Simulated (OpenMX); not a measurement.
The system is TiO.

```
Ti O
1.0
     3.03100    0.00000    0.00000
    -1.51550    2.62492    0.00000
     0.00000    0.00000    3.23770
Ti O
1 1
Direct
  0.67071 0.35318 0.99238
  0.00214 0.99605 0.49966
```

The cell isn't the ideal one: atoms moved at random, drawn with an rms of 0.05 Å.

Base run:

- Program: OpenMX 3.8.5
- Functional: PBE
- Potentials or basis: OpenMX 2013 PBE set, Ti7.0-s2p2d1, O6.0-s2p2, grid cutoff 350 Ry
- k mesh: 11 × 11 × 9
- Occupations: fermi-dirac, width 0.05 eV
- Spin: no spin polarisation

Its results: band gap on the k mesh 0.16 eV, direct; pressure -37.1 GPa; largest force 0.182 eV/Å.

Problem. The run is repeated on the same cell with these changes: potentials or basis from OpenMX 2013 PBE set, Ti7.0-s2p2d1, O6.0-s2p2, grid cutoff 350 Ry to OpenMX 2013 PBE set, Ti7.0-s3p2d2f1, O6.0-s3p2d2, grid cutoff 350 Ry. What comes out?

Solution. Band gap on the k mesh 0.20 eV, direct; pressure -34.8 GPa; largest force 0.147 eV/Å.

Caveats: the cell as given lies far from equilibrium; an odd mesh through Γ misses points on the zone boundary, where band edges often lie; the basis of atomic orbitals isn't converged, which shifts pressures, moduli and gaps; the transition metal has a single d function, too few for pressures, volumes and moments (some runs).

Run times: of two timed runs behind this (PBE single point; inputs of 2 atoms), the shorter needed 50 s of wall time and the longer 2.9 min, on one thread of Arm Neoverse V1. Launch command: `openmx TiO.dat -nt 1 > TiO.std`. The hosts were shared with other jobs, which can slow a run.
